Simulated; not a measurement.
# ScBi2O3: one candidate of a structure search, part 3 of 3

Aim: relax a trial structure of ScBi2O3 and see where it ends.

DFT PBE, scalar-relativistic, plane waves, PAW. Earlier steps stand in the parts before.

### 5 Relaxation on the finer mesh

The end of the coarse run is made exact in the group found at a tolerance of 0.06 Å and reduced to its primitive cell.

Contents of input.yaml:

```yaml
crystal:
  lattice:
    - [6.1084102192, 0.0, 0.0]
    - [-3.0542051096, 5.2900384265, 0.0]
    - [0.0, 0.0, 3.3963848931]
  atoms:
    - { symbol: Sc, position: [0.0, 0.0, 0.5] }
    - { symbol: Bi, position: [0.3333333333, 0.6666666667, 0.5] }
    - { symbol: Bi, position: [0.6666666667, 0.3333333333, 0.5] }
    - { symbol: O, position: [0.5, 0.5, 0.0] }
    - { symbol: O, position: [0.0, 0.5, 0.0] }
    - { symbol: O, position: [0.5, 0.0, 0.0] }
basis:
  ecutwfc: 420
kpoints:
  mp_grid: { grid: [6, 6, 12] }
hamiltonian:
  xc: pbe
scf:
  occupations: { method: gaussian, width: 0.1 }
output:
  forces: true
  stress: true
  eigenvalues: true
relax:
  adjacent_minimum: "off"
  f_tol: 0.01
  max_steps: 80
  cell: { stress_tol: 0.05 }
```

Run with:

```sh
> dft run input.yaml --threads 1 --pin off --max-ram 2560MiB --backend cpu --events-out ev --progress --plain --runs-dir out
```

Log:

```text
Warning: RAYON_NUM_THREADS=1 ignored (pool sized by the plan → 1); use --threads N
Engine: dft, aarch64-unknown-linux-gnu
Pseudopotentials: kind: paw
Pseudopotential: Sc, paw, valence charge 11, recommended cutoff 420 eV (normal), Sc.paw
Pseudopotential: Bi, paw, valence charge 15, recommended cutoff 420 eV (normal), Bi.paw
Pseudopotential: O, paw, valence charge 6, recommended cutoff 420 eV (normal), O.paw
Functional definition: PBE
  parameter kappa = 0.804
  parameter beta = 0.06672455060314922
  exchange = pbe_x(kappa = kappa, mu = beta*pi^2/3)
  correlation = pbe_c(beta = beta)
Crystal: 6 atoms, lattice volume = 109.750 Å³
Basis set: ecut = 420 eV, 2153 PW (Γ), exchange–correlation on 90×90×48 points (8 copies of the dense FFT grid, shifted against one another)
Bands: 36, of which v1, the nominal top of the filled ones, is band 30 counted from 1 (29 counted from 0)
Symmetry: 24 space group operations
Space group: P6/mmm (ITA 191), of the structure as read, at distance tolerance 4.8e-5 Å
k-points: 49 of 432
Non-local potential: Sc, projectors of the file, l = 0: 3, l = 1: 2, l = 2: 3, l = 3: 1
Non-local potential: Bi, projectors of the file, l = 0: 2, l = 1: 2, l = 2: 2, l = 3: 2
Non-local potential: O, projectors of the file, l = 0: 2, l = 1: 2, l = 2: 1
PAW form: soft (Blöchl's): semilocal exchange-correlation on the pseudo side does not see the compensation charge
PAW one-centre angular grid: Sc, 590 points (default); XC on 64 Gauss nodes
PAW one-centre angular grid: Bi, 590 points (default); XC on 64 Gauss nodes
PAW one-centre angular grid: O, 110 points (default); XC on 64 Gauss nodes
Initial density: superposition of atomic densities (neutral atoms: chi_scale 0, normalization atom), corrected by the library's trained network
Initial wavefunctions: pseudopotential atomic-orbital guess
Functional: x = pbe(κ = 0.804, μ = 0.2195149727645171), c = pbe(β = 0.06672455060314922)
SCF iter   1: F=—  HF=-28626.388258 eV  |F-HF|=—  |Δ(HF+E_count)|=         —  Δρ=5.98e-3  dr2=6.08e-2  ethr=1.77e-3  ⟨swp⟩=5.6  Hψ=7345  notcnv=0
preconditioner: auto → Kerker (q_TF=auto, 2.460 Å⁻¹)  [metal: Δε(μ)=0.045 eV  Ē_g=14.609 eV  σ=0.100 eV  W_gap=0.24  n_scr=32 (ndim 8)  ℏωp=25.3 eV  f_vac=0.000  D(μ)=2.45/eV (n_scr^D=8)]
SCF iter   2: F=—  HF=-28626.384443 eV  |F-HF|=—  |Δ(HF+E_count)|=   3.81e-3  Δρ=3.21e-3  dr2=1.92e-2  ethr=1.03e-4  ⟨swp⟩=1.0  Hψ=2157  notcnv=0  defer=3
SCF iter   3: F=—  HF=-28626.383006 eV  |F-HF|=—  |Δ(HF+E_count)|=   1.44e-3  Δρ=6.20e-4  dr2=4.68e-4  ethr=3.26e-5  ⟨swp⟩=1.9  Hψ=1801  notcnv=0  defer=3
SCF iter   4: F=—  HF=-28626.383025 eV  |F-HF|=—  |Δ(HF+E_count)|=   1.94e-5  Δρ=2.03e-4  dr2=5.56e-5  ethr=7.93e-7  ⟨swp⟩=2.0  Hψ=3018  notcnv=0  defer=3
SCF iter   5: F=—  HF=-28626.382945 eV  |F-HF|=—  |Δ(HF+E_count)|=   8.04e-5  Δρ=5.67e-5  dr2=5.92e-6  ethr=9.42e-8  ⟨swp⟩=2.8  Hψ=3037  notcnv=0  defer=13
SCF iter   6: F=—  HF=-28626.382945 eV  |F-HF|=—  |Δ(HF+E_count)|=   1.88e-7  Δρ=1.82e-5  dr2=5.20e-7  ethr=1.00e-8  ⟨swp⟩=2.0  Hψ=3030  notcnv=0  defer=13
SCF iter   7: F=-28626.382945 eV  HF=-28626.382945 eV  |F-HF|=4.75e-9  |Δ(HF+E_count)|=   1.19e-7  Δρ=5.00e-6  dr2=4.79e-8  ethr=1.69e-10  ⟨swp⟩=8.6  Hψ=7928  notcnv=0
SCF 1 converged in 7 iterations: F = -28626.382945 eV  dr2 = 4.79e-8
relax step   1: F+E_penalty+E_count = -28626.38294515 eV  Δ(F+E_penalty+E_count) = +0.000e0 eV  max|allowed force component| = 7.401e-17 eV/Å  Δτ_max = 0.0000 Å  P = +0.017 GPa  Ω = 109.750 Å³  (7 SCF iters, dr2 threshold 1.00e-7 eV, accepted)
Crystal: 6 atoms, lattice volume = 109.454 Å³
Basis set: ecut = 420 eV, 2141 PW (Γ), exchange–correlation on 90×90×48 points (8 copies of the dense FFT grid, shifted against one another)
Initial density: handed on by an earlier stage of this run
Initial wavefunctions: those handed on with the density
iter 1 solved again at ethr=3.40e-6 eV; its pass at ethr=3.10e-3 eV (dr2=2.01e-3 eV) is discarded
SCF iter   1: F=—  HF=-28626.384275 eV  |F-HF|=—  |Δ(HF+E_count)|=         —  Δρ=1.24e-3  dr2=1.89e-3  ethr=3.40e-6  ⟨swp⟩=2.1  Hψ=9538  notcnv=0
preconditioner: auto → Kerker (q_TF=auto, 2.461 Å⁻¹)  [metal: Δε(μ)=0.049 eV  Ē_g=14.532 eV  σ=0.100 eV  W_gap=0.27  n_scr=32 (ndim 8)  ℏωp=25.3 eV  f_vac=0.000  D(μ)=2.81/eV (n_scr^D=14)]
SCF iter   2: F=—  HF=-28626.384084 eV  |F-HF|=—  |Δ(HF+E_count)|=   1.91e-4  Δρ=6.71e-4  dr2=8.56e-4  ethr=3.21e-6  ⟨swp⟩=1.1  Hψ=1769  notcnv=0
SCF iter   3: F=—  HF=-28626.383945 eV  |F-HF|=—  |Δ(HF+E_count)|=   1.39e-4  Δρ=1.71e-4  dr2=1.20e-4  ethr=1.45e-6  ⟨swp⟩=1.9  Hψ=1831  notcnv=0
SCF iter   4: F=—  HF=-28626.383789 eV  |F-HF|=—  |Δ(HF+E_count)|=   1.56e-4  Δρ=6.82e-5  dr2=1.02e-5  ethr=2.03e-7  ⟨swp⟩=2.0  Hψ=2216  notcnv=0
iter 5 did not close the SCF: its close was put off for the readings that it lacked (scf_convergence_deferred on its scf_iter line)
SCF iter   5: F=-28626.383789 eV  HF=-28626.383789 eV  |F-HF|=4.49e-8  |Δ(HF+E_count)|=   6.95e-7  Δρ=1.89e-5  dr2=5.05e-7  ethr=1.74e-8  ⟨swp⟩=2.0  Hψ=2867  notcnv=0
SCF iter   6: F=-28626.383789 eV  HF=-28626.383789 eV  |F-HF|=6.77e-9  |Δ(HF+E_count)|=   6.95e-8  Δρ=5.11e-6  dr2=3.86e-8  ethr=8.55e-10  ⟨swp⟩=3.8  Hψ=6451  notcnv=0
SCF 2 converged in 6 iterations: F = -28626.383789 eV  dr2 = 3.86e-8
relax step   2: F+E_penalty+E_count = -28626.38378874 eV  Δ(F+E_penalty+E_count) = -8.436e-4 eV  max|allowed force component| = 1.557e-16 eV/Å  Δτ_max = 0.0000 Å  P = -0.275 GPa  Ω = 109.454 Å³  energy of the carried Pulay correction = +8.517e-4 eV  (6 SCF iters, dr2 threshold 6.00e-7 eV, rejected (line search))
Crystal: 6 atoms, lattice volume = 109.493 Å³
iter 1 solved again at ethr=9.59e-7 eV; its pass at ethr=3.10e-3 eV (dr2=5.66e-4 eV) is discarded
SCF iter   1: F=—  HF=-28626.385434 eV  |F-HF|=—  |Δ(HF+E_count)|=         —  Δρ=6.26e-4  dr2=5.97e-4  ethr=9.59e-7  ⟨swp⟩=3.0  Hψ=8908  notcnv=0
preconditioner: auto → Kerker (q_TF=auto, 2.461 Å⁻¹)  [metal: Δε(μ)=0.049 eV  Ē_g=14.529 eV  σ=0.100 eV  W_gap=0.27  n_scr=32 (ndim 8)  ℏωp=25.3 eV  f_vac=0.000  D(μ)=2.73/eV (n_scr^D=14)]
SCF iter   2: F=—  HF=-28626.385378 eV  |F-HF|=—  |Δ(HF+E_count)|=   5.53e-5  Δρ=3.41e-4  dr2=2.79e-4  ethr=9.59e-7  ⟨swp⟩=1.1  Hψ=1775  notcnv=0
SCF iter   3: F=—  HF=-28626.385340 eV  |F-HF|=—  |Δ(HF+E_count)|=   3.79e-5  Δρ=1.14e-4  dr2=4.24e-5  ethr=4.74e-7  ⟨swp⟩=1.7  Hψ=1813  notcnv=0
SCF iter   4: F=—  HF=-28626.385222 eV  |F-HF|=—  |Δ(HF+E_count)|=   1.18e-4  Δρ=4.38e-5  dr2=3.79e-6  ethr=7.19e-8  ⟨swp⟩=2.0  Hψ=2268  notcnv=0
SCF iter   5: F=—  HF=-28626.385232 eV  |F-HF|=—  |Δ(HF+E_count)|=   9.84e-6  Δρ=1.15e-5  dr2=1.98e-7  ethr=6.43e-9  ⟨swp⟩=2.0  Hψ=3061  notcnv=0
SCF iter   6: F=—  HF=-28626.385232 eV  |F-HF|=—  |Δ(HF+E_count)|=   2.39e-8  Δρ=3.27e-6  dr2=1.55e-8  ethr=3.35e-10  ⟨swp⟩=2.0  Hψ=2337  notcnv=0
SCF iter   7: F=—  HF=-28626.385232 eV  |F-HF|=—  |Δ(HF+E_count)|=   5.69e-9  Δρ=1.02e-6  dr2=1.37e-9  ethr=2.62e-11  ⟨swp⟩=2.0  Hψ=3048  notcnv=0
SCF iter   8: F=-28626.385232 eV  HF=-28626.385232 eV  |F-HF|=1.82e-11  |Δ(HF+E_count)|=  6.91e-10  Δρ=1.80e-7  dr2=2.76e-11  ethr=1.00e-12  ⟨swp⟩=4.1  Hψ=7723  notcnv=0
SCF 3 converged in 8 iterations: F = -28626.385232 eV  dr2 = 2.76e-11
relax step   3: F+E_penalty+E_count = -28626.38523178 eV  Δ(F+E_penalty+E_count) = -2.287e-3 eV  max|allowed force component| = 1.665e-16 eV/Å  Δτ_max = 0.0000 Å  P = -0.042 GPa  Ω = 109.493 Å³  energy of the carried Pulay correction = +6.684e-4 eV  (8 SCF iters, accepted)
Crystal: 6 atoms, lattice volume = 109.457 Å³
iter 1 solved again at ethr=7.24e-9 eV; its pass at ethr=3.10e-3 eV (dr2=4.27e-6 eV) is discarded
SCF iter   1: F=—  HF=-28626.385421 eV  |F-HF|=—  |Δ(HF+E_count)|=         —  Δρ=3.97e-5  dr2=4.13e-6  ethr=7.24e-9  ⟨swp⟩=2.6  Hψ=8099  notcnv=0
preconditioner: auto → Kerker (q_TF=auto, 2.461 Å⁻¹)  [metal: Δε(μ)=0.049 eV  Ē_g=14.537 eV  σ=0.100 eV  W_gap=0.27  n_scr=32 (ndim 8)  ℏωp=25.3 eV  f_vac=0.000  D(μ)=2.71/eV (n_scr^D=14)]
SCF iter   2: F=—  HF=-28626.385317 eV  |F-HF|=—  |Δ(HF+E_count)|=   1.05e-4  Δρ=2.28e-5  dr2=1.76e-6  ethr=7.01e-9  ⟨swp⟩=1.2  Hψ=1774  notcnv=0
SCF iter   3: F=—  HF=-28626.385316 eV  |F-HF|=—  |Δ(HF+E_count)|=   2.36e-7  Δρ=5.10e-6  dr2=6.72e-8  ethr=2.98e-9  ⟨swp⟩=1.8  Hψ=1818  notcnv=0
iter 4 did not close the SCF: its close was put off for the readings that it lacked (scf_convergence_deferred on its scf_iter line)
SCF iter   4: F=-28626.385316 eV  HF=-28626.385316 eV  |F-HF|=1.39e-9  |Δ(HF+E_count)|=   6.97e-9  Δρ=1.64e-6  dr2=3.68e-9  ethr=1.14e-10  ⟨swp⟩=1.9  Hψ=1865  notcnv=0
iter 5 did not close the SCF: its close was put off for the readings that it lacked (scf_convergence_deferred on its scf_iter line)
SCF iter   5: F=-28626.385316 eV  HF=-28626.385316 eV  |F-HF|=1.71e-10  |Δ(HF+E_count)|=  6.66e-10  Δρ=5.71e-7  dr2=4.54e-10  ethr=6.24e-12  ⟨swp⟩=2.0  Hψ=3210  notcnv=0
SCF iter   6: F=-28626.385316 eV  HF=-28626.385316 eV  |F-HF|=2.91e-11  |Δ(HF+E_count)|=  1.82e-11  Δρ=2.32e-7  dr2=7.79e-11  ethr=1.00e-12  ⟨swp⟩=2.4  Hψ=4797  notcnv=0
SCF 4 converged in 6 iterations: F = -28626.385316 eV  dr2 = 7.79e-11
relax step   4: F+E_penalty+E_count = -28626.38531648 eV  Δ(F+E_penalty+E_count) = -8.470e-5 eV  max|allowed force component| = 1.557e-16 eV/Å  Δτ_max = 0.0000 Å  P = -0.012 GPa  Ω = 109.457 Å³  energy of the carried Pulay correction = +7.473e-4 eV  (6 SCF iters, dr2 threshold 7.25e-9 eV, accepted)
Initial wavefunctions: pseudopotential atomic-orbital guess (no wavefunctions were taken with the density)
iter 1 solved again at ethr=2.87e-8 eV; its pass at ethr=3.10e-3 eV (dr2=1.69e-5 eV) is discarded
SCF iter   1: F=—  HF=-28626.384785 eV  |F-HF|=—  |Δ(HF+E_count)|=         —  Δρ=3.58e-5  dr2=1.62e-7  ethr=2.87e-8  ⟨swp⟩=4.0  Hψ=12985  notcnv=0
SCF iter   2: F=—  HF=-28626.384692 eV  |F-HF|=—  |Δ(HF+E_count)|=   9.31e-5  Δρ=1.86e-5  dr2=4.05e-8  ethr=2.75e-10  ⟨swp⟩=2.0  Hψ=2550  notcnv=0
SCF iter   3: F=—  HF=-28626.384692 eV  |F-HF|=—  |Δ(HF+E_count)|=   4.90e-7  Δρ=1.46e-6  dr2=3.87e-10  ethr=6.87e-11  ⟨swp⟩=2.0  Hψ=2522  notcnv=0
iter 4 did not close the SCF: its close was put off for the readings that it lacked (scf_convergence_deferred on its scf_iter line)
SCF iter   4: F=-28626.384692 eV  HF=-28626.384692 eV  |F-HF|=3.64e-12  |Δ(HF+E_count)|=   2.26e-9  Δρ=2.42e-7  dr2=5.02e-11  ethr=1.00e-12  ⟨swp⟩=2.0  Hψ=2527  notcnv=0
iter 5 did not close the SCF: its close was put off for the readings that it lacked (scf_convergence_deferred on its scf_iter line)
SCF iter   5: F=-28626.384692 eV  HF=-28626.384692 eV  |F-HF|=0.00e0  |Δ(HF+E_count)|=  1.09e-11  Δρ=4.84e-8  dr2=6.35e-12  ethr=1.00e-12  ⟨swp⟩=1.0  Hψ=1764  notcnv=0
iter 6 did not close the SCF: its close was put off for the readings that it lacked (scf_convergence_deferred on its scf_iter line)
SCF iter   6: F=-28626.384692 eV  HF=-28626.384692 eV  |F-HF|=7.28e-12  |Δ(HF+E_count)|=  3.64e-12  Δρ=1.56e-8  dr2=5.28e-13  ethr=1.00e-12  ⟨swp⟩=1.0  Hψ=1764  notcnv=0
iter 7 did not close the SCF: its close was put off for the readings that it lacked (scf_convergence_deferred on its scf_iter line)
SCF iter   7: F=-28626.384692 eV  HF=-28626.384692 eV  |F-HF|=1.09e-11  |Δ(HF+E_count)|=  3.64e-12  Δρ=5.52e-9  dr2=5.28e-14  ethr=1.00e-12  ⟨swp⟩=1.0  Hψ=1764  notcnv=0
SCF iter   8: F=-28626.384692 eV  HF=-28626.384692 eV  |F-HF|=3.64e-12  |Δ(HF+E_count)|=  7.28e-12  Δρ=1.40e-9  dr2=3.12e-15  ethr=1.00e-12  ⟨swp⟩=1.9  Hψ=3883  notcnv=0
SCF 5 converged in 8 iterations: F = -28626.384692 eV  dr2 = 3.12e-15
relax step   5: F+E_penalty+E_count = -28626.38469220 eV  Δ(F+E_penalty+E_count) = +6.243e-4 eV  max|allowed force component| = 1.187e-16 eV/Å  Δτ_max = 0.0000 Å  P = -0.023 GPa  Ω = 109.457 Å³  stress off target by 3.16e-2 GPa  SCF on the basis re-selected at this cell (its energy is not comparable with the rows above)  (8 SCF iters)
basis re-selected at this cell: Δ(F+E_penalty+E_count) = +6.243e-4 eV, ΔP = -0.011 GPa vs the last step (what re-selecting the basis moved, of the pressure what is left beyond the Pulay correction that the steps carried, after the strain that the cell walked since its last selection, with what the two solves' SCF thresholds leave and, on support functions, any second-order correction that the steps lacked; it is no measure of the basis error at this ecutwfc). This SCF's stress stands 3.16e-2 GPa from its target on what of the cell is left free (relax.cell.stress_tol is 5.00e-2 GPa) and its largest allowed force component is 1.19e-16 eV/Å (relax.f_tol is 1.00e-2 eV/Å): within both
SCF converged after 8 iterations
Free energy (F): -28626.384692 eV
Harris-Foulkes:  -28626.384692 eV  (|F-HF|=3.64e-12)
Internal energy: -28626.371146 eV  (E = F + TS)
E sigma→0 (E₀):  -28626.377919 eV
Entropy (-TS):   -0.013546 eV (-2.258 meV/atom)
Fermi energy:    10.549416 eV
--- Per-component energies (eV) ---
  E_band       = -344.422680
  E_kinetic    = 1380.555160
  E_local      = -4834.868300  (includes V_loc(G=0)·N_el)
  E_nonlocal   = 1356.380653
  E_hartree    = 1623.427937
  E_xc         = -628.050091
  E_vxc        = -699.320858  (∫ρ·V_xc dr)
  E_paw        = -22754.028490  (= ΣΔE_a)
  E_vpaw       = -794.031103  (= ΣTr[D̂ρ^β])
  E_aug_tail   = 0.005892  (compensation charges beyond the density's cutoff)
  E_ewald      = -4769.793907
  E_smearing   = -0.013546  (= −TS)
  E_closure    = -0.000000  (closes the sum)
  Σ components = -28626.384692   (vs F -28626.384692, Δ=0.00e0)
--- Forces (eV/Å), atoms counted from 1 ---
  atom   1  Sc     0.00000000     0.00000000     0.00000000
  atom   2  Bi    -0.00000000    -0.00000000     0.00000000
  atom   3  Bi     0.00000000     0.00000000    -0.00000000
  atom   4  O      0.00000000    -0.00000000     0.00000000
  atom   5  O      0.00000000     0.00000000     0.00000000
  atom   6  O      0.00000000     0.00000000     0.00000000
  max |Σ_I F_I| component: 1.39e-17 eV/Å
--- Stress (GPa, compression-positive) ---
       -0.031555      -0.000000       0.000000
       -0.000000      -0.031555       0.000000
        0.000000       0.000000      -0.005178
  P = ⅓ Tr σ = -0.0228 GPa (-0.228 kbar)
--- Band table (eV; the first three rows and the last of 49) ---
  k-point 0: bands = ["-40.4194", "-19.1086", "-19.1086", "-18.7743", "-12.9362", "-12.8721", "-12.8682", "-12.8682", "-12.7807", "-12.7807", "-12.7587", "-12.7587", "-12.7113", "-12.7113", "-8.6087", "-7.3273", "-7.3273", "-1.2530", "1.1850", "5.2822", "5.2822", "5.9384", "7.4686", "7.4686", "7.7899", "7.7899", "8.2354", "9.1387", "9.1453", "9.1453", "9.7055", "11.1460", "12.0486", "12.0486", "12.5782", "12.5782"]
  k-point 1: bands = ["-40.4187", "-19.1078", "-19.1078", "-18.7827", "-12.9225", "-12.8688", "-12.8688", "-12.8588", "-12.7800", "-12.7800", "-12.7689", "-12.7689", "-12.7167", "-12.7167", "-8.5661", "-7.2953", "-7.2953", "-1.1659", "0.9440", "5.3548", "5.3548", "6.1890", "7.0432", "7.0432", "7.8012", "7.8012", "8.2496", "9.1716", "9.2728", "9.5340", "9.5340", "11.1777", "11.9852", "11.9852", "12.6820", "12.6820"]
  k-point 2: bands = ["-40.4168", "-19.1057", "-19.1057", "-18.8058", "-12.8852", "-12.8731", "-12.8731", "-12.8222", "-12.7937", "-12.7937", "-12.7782", "-12.7782", "-12.7315", "-12.7315", "-8.4442", "-7.2074", "-7.2074", "-0.9046", "0.3593", "5.5636", "5.5636", "6.2893", "6.2893", "6.8150", "7.8334", "7.8334", "7.9573", "8.2889", "9.6669", "10.1598", "10.1598", "11.2665", "11.8209", "11.8209", "12.6784", "12.6784"]
  k-point 48: bands = ["-40.4090", "-19.0968", "-19.0968", "-18.8992", "-12.9578", "-12.8759", "-12.8759", "-12.8597", "-12.8102", "-12.8102", "-12.7862", "-12.7382", "-12.6915", "-12.6915", "-7.3588", "-7.3588", "-6.8380", "-0.5772", "-0.5772", "4.3074", "5.0398", "5.0398", "6.9331", "7.2969", "7.2969", "7.6930", "7.6930", "7.7087", "10.2948", "10.9757", "10.9757", "10.9797", "10.9797", "13.0014", "13.0014", "13.3045"]
--- Relaxed structure (4 steps of the walk, 3 accepted, 1 SCFs on fresh bases) ---
  F+E_penalty+E_count = -28626.38469220 eV   max|allowed force component| = 1.187e-16 eV/Å   (the final SCF, on the basis selected at the relaxed cell)
  cell:  # Å, volume = 109.4568 Å³
    - [6.087478440126014, -2.1739693400424787e-34, -5.119090441819813e-36]
    - [-3.043739220063007, 5.271910974139196, 7.570903527560408e-20]
    - [-2.8463054737982373e-36, 4.8607779934373126e-20, 3.410650254864987]
  atoms:
    - { symbol: Sc, position: [2.633107345841924e-36, 3.76158192263132e-36, 0.5] }
    - { symbol: Bi, position: [0.33333333333333326, 0.6666666666666666, 0.5] }
    - { symbol: Bi, position: [0.6666666666666667, 0.33333333333333326, 0.5] }
    - { symbol: O, position: [0.5, 0.49999999999999994, 0.0] }
    - { symbol: O, position: [-2.7755575615628914e-17, 0.49999999999999994, 0.0] }
    - { symbol: O, position: [0.5, 7.537330575882548e-36, 0.0] }
```

Wall time 52 s (1 thread of Arm Neoverse V2, shared host); peak memory 0.47 GiB.

The steps of the relaxation:

| step | energy from step 1 (eV/cell) | largest force component (eV/Å) | pressure (GPa) | volume (Å³) |
| --- | --- | --- | --- | --- |
| 1 | 0.0000 | 0.0000 | 0.02 | 109.75 |
| 2 | -0.0008 | 0.0000 | -0.28 | 109.45 |
| 3 | -0.0023 | 0.0000 | -0.04 | 109.49 |
| 4 | -0.0024 | 0.0000 | -0.01 | 109.46 |
| 5 | -0.0017 | 0.0000 | -0.02 | 109.46 |

Step 1 is the start. Step 5 repeats the geometry before it on a plane-wave basis chosen anew for that cell, so its energy need not be comparable with the rows above. Step 2 was tried and not accepted.

|  | before | after | change |
| --- | --- | --- | --- |
| a (Å) | 6.108 | 6.087 | -0.3 % |
| b (Å) | 6.108 | 6.087 | -0.3 % |
| c (Å) | 3.396 | 3.411 | +0.4 % |
| volume (Å³/atom) | 18.29 | 18.24 | -0.3 % |
| shortest distance (Å) | 2.448 | 2.449 | 0.0 % |
| space group (0.01 Å) | P6/mmm | P6/mmm | same |

Forces and stress were held to the start's 24 operations: a distortion of lower symmetry was not tested.

### 6 What came out

This closing draws on all 3 parts. Changes of volume or cell count from the first structure of part 1.

```
                                                              quantity                                                                       value
                                symmetry at the end (tolerance 0.05 Å)                                                space group P6/mmm (No. 191)
                                                     conventional cell  a = 6.087 Å, b = 6.087 Å, c = 3.411 Å, α = 90.00°, β = 90.00°, γ = 120.00°
                                                                volume                                                               18.24 Å³/atom
energy over the elements (uncorrected; H, N, O, F and Cl as molecules)                                                               -0.43 eV/atom
                                                       gap on the mesh                                                                none (metal)
```

In words: The space group P6/mmm (No. 191) is kept, and the volume per atom grows by 41.0 % from the first guess. It lies below the elements, which doesn't yet make it stable: competing phases were not computed in this session. No finished test with a distortion of lower symmetry is shown, so the end may be a saddle point. The runs treat Bi without spin-orbit coupling. A spin-polarised run here lost its starting moments, which speaks against magnetism, though one start doesn't rule it out. Other magnetic orders were not searched.
